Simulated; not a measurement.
# La2F3: a trial structure relaxed

Aim: relax a trial structure of La2F3 and see where it ends.

Method: DFT PBE, scalar-relativistic, plane waves, PAW.

**1. The structure to begin with**

Symmetry: P-3m1, No. 164, trigonal system. The conventional cell has a = 3.984 Å, b = 3.984 Å, c = 6.366 Å, α = 90.00°, β = 90.00°, γ = 120.00°. La (site symmetry 3m) is surrounded by 7 F at 2.39 to 2.79 Å. Around F (site symmetry 3m) lie 4 La at 2.39 to 2.53 Å. F (site symmetry -3m) is surrounded by 6 La at 2.79 Å.

As a file:

```
CELL_PARAMETERS angstrom
3.98445 0.00000 0.00000
-1.99223 3.45064 0.00000
0.00000 0.00000 6.36640
ATOMIC_POSITIONS crystal
La 0.66667 0.33333 0.75093
La 0.33333 0.66667 0.24907
F 0.66667 0.33333 0.35326
F 0.33333 0.66667 0.64674
F 0.00000 0.00000 0.00000
```

Recipe of the guess: species swapped into a database cell of Y2O3 (P-3m1, No. 164), with La on the Y sites and F on the O sites. The dimensions are guesses.

**2. The guess as it stands, on a coarse mesh**

Contents of input.yaml:

```yaml
crystal:
  lattice:
    - [3.98445168, 0.0, 0.0]
    - [-1.99222584, 3.45063638, 0.0]
    - [0.0, 0.0, 6.36639945]
  atoms:
    - { symbol: La, position: [0.66666667, 0.33333333, 0.75092733] }
    - { symbol: La, position: [0.33333333, 0.66666667, 0.24907267] }
    - { symbol: F, position: [0.66666667, 0.33333333, 0.35326445] }
    - { symbol: F, position: [0.33333333, 0.66666667, 0.64673555] }
    - { symbol: F, position: [0.0, 0.0, 0.0] }
basis:
  ecutwfc: 420
kpoints:
  mp_grid: { grid: [6, 6, 4] }
hamiltonian:
  xc: pbe
scf:
  occupations: { method: gaussian, width: 0.1 }
  lower_state_search: "off"
output:
  forces: true
  stress: true
  eigenvalues: true
```

Launch:

```
dft run input.yaml --threads 1 --pin off --max-ram 2560MiB --backend cpu --events-out ev --progress --plain --runs-dir out
```

Output, shortened:

```text
Warning: RAYON_NUM_THREADS=1 ignored (pool sized by the plan → 1); use --threads N
[...]
Pseudopotentials: kind: paw
Pseudopotential: La, paw, valence charge 11, recommended cutoff 420 eV (normal), La.paw
Pseudopotential: F, paw, valence charge 7, recommended cutoff 420 eV (normal), F.paw
Functional definition: PBE
[...]
Crystal: 5 atoms, lattice volume = 87.531 Å³
Basis set: ecut = 420 eV, 1725 PW (Γ), exchange–correlation on 54×54×90 points (8 copies of the dense FFT grid, shifted against one another)
Bands: 27, of which v1, the nominal top of the filled ones, is band 22 counted from 1 (21 counted from 0)
Symmetry: 12 space group operations
Space group: P-3m1 (ITA 164), of the structure as read, at distance tolerance 4.4e-5 Å
[...]
SCF converged after 9 iterations
Free energy (F): -14930.893751 eV
[...]
E sigma→0 (E₀):  -14930.879451 eV
Entropy (-TS):   -0.028599 eV (-5.720 meV/atom)
Fermi energy:    13.122070 eV
[...]
--- Forces (eV/Å), atoms counted from 1 ---
  atom   1  La     0.00000000     0.00000000     0.78343115
  atom   2  La     0.00000000    -0.00000000    -0.78343115
  atom   3  F      0.00000000     0.00000000     0.40810866
  atom   4  F     -0.00000000    -0.00000000    -0.40810866
  atom   5  F     -0.00000000     0.00000000     0.00000000
[...]
--- Stress (GPa, compression-positive) ---
        8.513235      -0.000000       0.000000
       -0.000000       8.513235       0.000000
        0.000000       0.000000       6.861985
  P = ⅓ Tr σ = 7.9628 GPa (79.628 kbar)
--- Band table (eV; the first three rows and the last of 24) ---
[... band rows left out ...]
[...]
```

Run time: 8.6 s. Hardware: 1 thread of Intel Xeon at 2.50GHz (Skylake/Cascade Lake), shared host; peak memory 0.38 GiB.

The probe gives pressure 8.0 GPa, largest force 0.78 eV/Å, gap on this mesh none (metal). A cheap, loose relaxation comes first.

[end of part 1 of 3]
